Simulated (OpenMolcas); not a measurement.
**Rh³⁺ among point charges: CASSCF and CASPT2 levels and susceptibility**

How does a field of 4 point charges split the states of Rh³⁺, and what χT follows?

The numbers are computed with OpenMolcas 26.06 (state-averaged CASSCF and CASPT2, spin-orbit coupling by RASSI with atomic mean-field integrals), except any that are marked as measured or tabulated.

### 1 The atom as given

| Property | Result |
| --- | --- |
| Species | Rh³⁺ (rhodium, Z = 45, 42 electrons) |
| Basis | ANO-RCC-VDZP [6s5p3d1f], 43 functions |
| Scalar Hamiltonian | DKH2, point nucleus |
| Inactive shells | 1s 2s 2p 3s 3p 3d 4s 4p |
| Active space | 6 electrons in 5 orbitals (4d) |
| Some configurations of this space | 4d6 |
| Orbitals | optimised for each spin and parity, averaged over all roots |

The outer shells:

4d6
```
4d [↑↓][↑ ][↑ ][↑ ][↑ ]
```

The ion sits among 4 point charges of -1.62 e arranged as a tetrahedron (Td), 1.83 Å from the ion.

Each step is its own input file, run in one work folder so that later steps find the files of earlier ones. Labels, J, g values, rates, χT and fits are worked out afterwards by a script from the matrices that RASSI stores.

### 2 Basis and integrals

File a.inp:

```
&GATEWAY
Coord
1

Rh 0.0 0.0 0.0
Basis=ANO-RCC-VDZP
Group=NoSym
NoMove
AngMom=0.0 0.0 0.0
AMFI
XField
4 Angstrom 0
1.056551 1.056551 1.056551 -1.620000
1.056551 -1.056551 -1.056551 -1.620000
-1.056551 1.056551 -1.056551 -1.620000
-1.056551 -1.056551 1.056551 -1.620000
&SEWARD
```

Run with:

```
$ OMP_NUM_THREADS=1 MOLCAS_MEM=1689 MOLCAS_PROJECT=a pymolcas a.inp > a.log
```

Standard output:

```text
Basis set label: RH.ANO-RCC...6S5P3D1F.

      Electronic valence basis set:
      ------------------
      Associated Effective Charge  45.000000 au
      Associated Actual Charge     45.000000 au
      Nuclear Model: Point charge

      Shell  nPrim  nBasis  Cartesian Spherical Contaminant
         s      21       6        X
         p      18       5        X
         d      13       3                 X
         f       6       1                 X
                  Relativistic Douglas-Kroll-Hess integrals:
                    - DKH order of Hamiltonian: 2
                    - DKH order of Properties : 0
                  Atomic mean-field integrals
```

### 3 Reference wave functions, quintets, 5 roots

File a.inp:

```
&RASSCF
FileOrb=start.orb
Symmetry=1
Spin=5
nActEl=6 0 0
Inactive=18
Ras2=5
CIRoot=5 5 1
SDav=5
CIMx=300
Iter=120 100
PrWF=0.3
OrbListing=Nothing
MaxOrb=0
>>> COPY $Project.JobIph JOB001
```

start.orb holds the contracted functions of the basis, ordered by shell, or the orbitals of the step before.

Standard output (excerpt; [...] marks lines left out):

```text
[...]
      Number of active orbitals                  5
[...]
      Spin quantum number                      2.0
[...]
      Active orbitals                            5
[...]
      Number of CSFs                             5
      Number of root(s) required                 5
[...]
      Convergence after  9 iterations
[...]
      Natural orbitals and occupation numbers for root  1
      sym 1:   2.000000   1.000000   1.000000   1.000000   1.000000
      Natural orbitals and occupation numbers for root  2
      sym 1:   1.000000   2.000000   1.000000   1.000000   1.000000
      Natural orbitals and occupation numbers for root  3
      sym 1:   2.000000   1.000000   1.000000   1.000000   1.000000
::    RASSCF root number  1 Total energy:  -4784.18684376
::    RASSCF root number  2 Total energy:  -4784.18684376
::    RASSCF root number  3 Total energy:  -4784.16880171
::    RASSCF root number  4 Total energy:  -4784.16880171
::    RASSCF root number  5 Total energy:  -4784.16880171
```

### 4 Reference wave functions, triplets, 45 roots

File a.inp:

```
&RASSCF
FileOrb=start.orb
Symmetry=1
Spin=3
nActEl=6 0 0
Inactive=18
Ras2=5
CIRoot=45 45 1
SDav=45
CIMx=300
Iter=120 100
PrWF=0.3
OrbListing=Nothing
MaxOrb=0
>>> COPY $Project.JobIph JOB002
```

Run with:

```
$ OMP_NUM_THREADS=1 MOLCAS_MEM=1689 MOLCAS_PROJECT=a pymolcas a.inp > a.log
```

Standard output (excerpt; [...] marks lines left out):

```text
[...]
      Number of active orbitals                  5
[...]
      Spin quantum number                      1.0
[...]
      Active orbitals                            5
[...]
      Number of CSFs                            45
      Number of root(s) required                45
[...]
      Convergence after  7 iterations
[...]
      Natural orbitals and occupation numbers for root  1
      sym 1:   0.995540   0.279394   1.920783   1.007552   1.796732
      Natural orbitals and occupation numbers for root  2
      sym 1:   0.279487   1.006694   1.796687   0.996361   1.920771
      Natural orbitals and occupation numbers for root  3
      sym 1:   0.284978   0.999646   1.924735   1.002327   1.788314
::    RASSCF root number  1 Total energy:  -4784.10868955
::    RASSCF root number  2 Total energy:  -4784.10868955
::    RASSCF root number  3 Total energy:  -4784.10868955
[...]
::    RASSCF root number 27 Total energy:  -4784.06081283
::    RASSCF root number 28 Total energy:  -4784.05891313
::    RASSCF root number 29 Total energy:  -4784.05891313
::    RASSCF root number 30 Total energy:  -4784.05891313
```

### 5 Reference wave functions, singlets, 50 roots

File a.inp:

```
&RASSCF
FileOrb=start.orb
Symmetry=1
Spin=1
nActEl=6 0 0
Inactive=18
Ras2=5
CIRoot=50 50 1
SDav=50
CIMx=300
Iter=120 100
PrWF=0.3
OrbListing=Nothing
MaxOrb=0
>>> COPY $Project.JobIph JOB003
```

Run with:

```
$ OMP_NUM_THREADS=1 MOLCAS_MEM=1689 MOLCAS_PROJECT=a pymolcas a.inp > a.log
```

Standard output (excerpt; [...] marks lines left out):

```text
[...]
      Number of active orbitals                  5
[...]
      Spin quantum number                      0.0
[...]
      Active orbitals                            5
[...]
      Number of CSFs                            50
      Number of root(s) required                50
[...]
      Convergence after  7 iterations
[...]
      Natural orbitals and occupation numbers for root  1
      sym 1:   0.498819   1.072873   1.769001   0.920267   1.739039
      Natural orbitals and occupation numbers for root  2
      sym 1:   0.741039   0.588433   1.739039   1.162487   1.769001
      Natural orbitals and occupation numbers for root  3
      sym 1:   0.622567   0.340257   1.849394   1.318992   1.868789
::    RASSCF root number  1 Total energy:  -4784.06456359
::    RASSCF root number  2 Total energy:  -4784.06456359
::    RASSCF root number  3 Total energy:  -4784.06450292
[...]
::    RASSCF root number 27 Total energy:  -4784.00166984
::    RASSCF root number 28 Total energy:  -4784.00166984
::    RASSCF root number 29 Total energy:  -4783.98597893
::    RASSCF root number 30 Total energy:  -4783.98597893
```

### 6 State interaction with spin-orbit coupling

File a.inp:

```
&RASSI
NrOfJobIphs=3 5 45 50
1 2 3 4 5
1 2 3 4 5 6 7 8 9 10 11 12 13 14 15 16 17 18 19 20 21 22 23 24 25 26 27
28 29 30 31 32 33 34 35 36 37 38 39 40 41 42 43 44 45
1 2 3 4 5 6 7 8 9 10 11 12 13 14 15 16 17 18 19 20 21 22 23 24 25 26 27
28 29 30 31 32 33 34 35 36 37 38 39 40 41 42 43 44 45 46 47 48 49 50
IphNames
JOB001
JOB002
JOB003
EJob
SpinOrbit
DIPRint=1.0
SOCoupling=1000.0
Subsets=2
Property=9
'ANGMOM' 1 'ANGMOM' 2 'ANGMOM' 3 'MLTPL  1' 1 'MLTPL  1' 2 'MLTPL  1' 3
'AMFI' 1 'AMFI' 2 'AMFI' 3
SOProperty=3
'ANGMOM' 1 'ANGMOM' 2 'ANGMOM' 3
```

Standard output (excerpt; [...] marks lines left out):

```text
SPIN-FREE ENERGIES:
  (Shifted by EMIN (a.u.) =      -4784.1868437619)
 SF State       Relative EMIN(au)   Rel lowest level(eV)    D:o, cm**(-1)      L_eff
     1             0.0000000000        0.0000000000              0.0000         2.0
     2             0.0000000000        0.0000000000              0.0000         2.0
     3             0.0180420484        0.4909491490           3959.7719         2.0
     4             0.0180420484        0.4909491490           3959.7719         2.0
     5             0.0180420484        0.4909491490           3959.7719         2.0
     6             0.0781542092        2.1266843733          17152.8663         4.4
     7             0.0781542092        2.1266843733          17152.8663         4.4
     8             0.0781542092        2.1266843733          17152.8663         4.4
     9             0.0879494095        2.3932253524          19302.6642         4.9
    10             0.0879494095        2.3932253524          19302.6642         4.9
[...]
Eigenvalues of complex Hamiltonian:
   -----------------------------------
  (Shifted by EMIN (a.u.) =      -4784.1868437619)
 SO State       Relative EMIN(au)   Rel lowest level(eV)    D:o, cm**(-1)     J-value
     1            -0.0044013594        0.0000000000              0.0000         2.9
     2            -0.0038609031        0.0147065641            118.6164         3.4
     3            -0.0038609031        0.0147065641            118.6164         1.7
     4            -0.0038609031        0.0147065641            118.6164         3.3
     5            -0.0033651098        0.0281977859            227.4305         2.6
     6            -0.0033651098        0.0281977859            227.4305         3.0
     7            -0.0022493559        0.0585589978            472.3102         2.6
     8            -0.0022493559        0.0585589978            472.3102         2.7
     9            -0.0022493559        0.0585589978            472.3102         2.7
    10            -0.0008062536        0.0978278116            789.0345         2.4
    11             0.0123207131        0.4550307718           3670.0707         2.7
[...]
```

These steps: 21 s of run time, 1 thread of Arm Neoverse V2, shared host.

Spin-free states, with their symmetry labels:

| state | degeneracy | E (cm-1) | free-ion L (%) |
| --- | --- | --- | --- |
| 5E | 2 | 0 | D (100) |
| 5T2 | 3 | 3960 | D (100) |
| 3T1 | 3 | 17153 | H (69) |
| 3E | 2 | 19303 | H (96) |
| 3T1 | 3 | 20624 | H (43) |
| 3T2 | 3 | 20724 | H (66) |
| 3A2 | 1 | 22545 | F (100) |
| 3T1 | 3 | 23409 | H (67) |
| 3A1 | 1 | 23669 | G (100) |
| 3T2 | 3 | 24362 | F (56) |
| 3E | 2 | 25211 | G (91) |
| 3T1 | 3 | 25818 | G (68) |
| 1E | 2 | 26837 | I (88) |
| 1T2 | 3 | 26851 | I (64) |
| 3T1 | 3 | 27661 | F (43) |
| 3T2 | 3 | 28078 | G (86) |
| 1A2 | 1 | 28909 | I (99) |
| 1T2 | 3 | 29345 | G (49) |
| 1A1 | 1 | 29644 | I (49) |
| 1T1 | 3 | 30180 | I (58) |
| 3E | 2 | 31550 | D (94) |
| 1T2 | 3 | 32317 | I (84) |
| 3T2 | 3 | 32823 | D (96) |
| 1E | 2 | 32981 | G (92) |

With spin-orbit coupling:

```csv
E (cm-1),Degeneracy,Label,2S+1
0.0,1,A1,5
118.6,3,T1,5
227.4,2,E,5
472.3,3,T2,5
789.0,1,A2,5
3670,3,T2,5
4462,3,T1,5
4596,2,E,5
5392,3,T2,5
5577,3,T1,5
5742,1,A1,5
17141,3,T2,3
17434,2,E,3
17599,1,A1,3
17714,3,T1,3
19598,3,T2,3
19768,3,T1,3
20031,3,T2,3
20191,2,E,3
20713,2,E,3
20762,1,A2,3
21014,3,T2,3
21666,3,T1,3
22144,3,T1,3
```

The table of states holds 24 of 43 computed; the rest, higher up, is left out.

Powder χT (cm³ K/mol): 0.11 at 2 K, 0.27 at 5 K, 0.55 at 10 K, 1.09 at 20 K, 2.53 at 50 K, 3.59 at 100 K, 3.92 at 150 K, 4.07 at 200 K, 4.15 at 250 K, 4.19 at 300 K.

Orbitals of the lowest block (energies include the constant potential of the surroundings):

| shell | space | energy (hartree) | mean occupation | ⟨r²⟩ (bohr²) |
| --- | --- | --- | --- | --- |
| 1s | inactive | -856.9236 | 2.000 | 0.00140 |
| 2s | inactive | -126.8204 | 2.000 | 0.0236 |
| 2p | inactive | -113.4281 | 6.000 | 0.0187 |
| 3s | inactive | -23.5439 | 2.000 | 0.173 |
| 3p | inactive | -19.0133 | 6.000 | 0.175 |
| 3d | inactive | -11.7486 | 10.000 | 0.163 |
| 4s | inactive | -3.1897 | 2.000 | 1.09 |
| 4p | inactive | -1.7946 | 6.000 | 1.31 |
| 4d | RAS2 |  | 6.000 | 2.33 |

(Continued in part 2 of 2.)
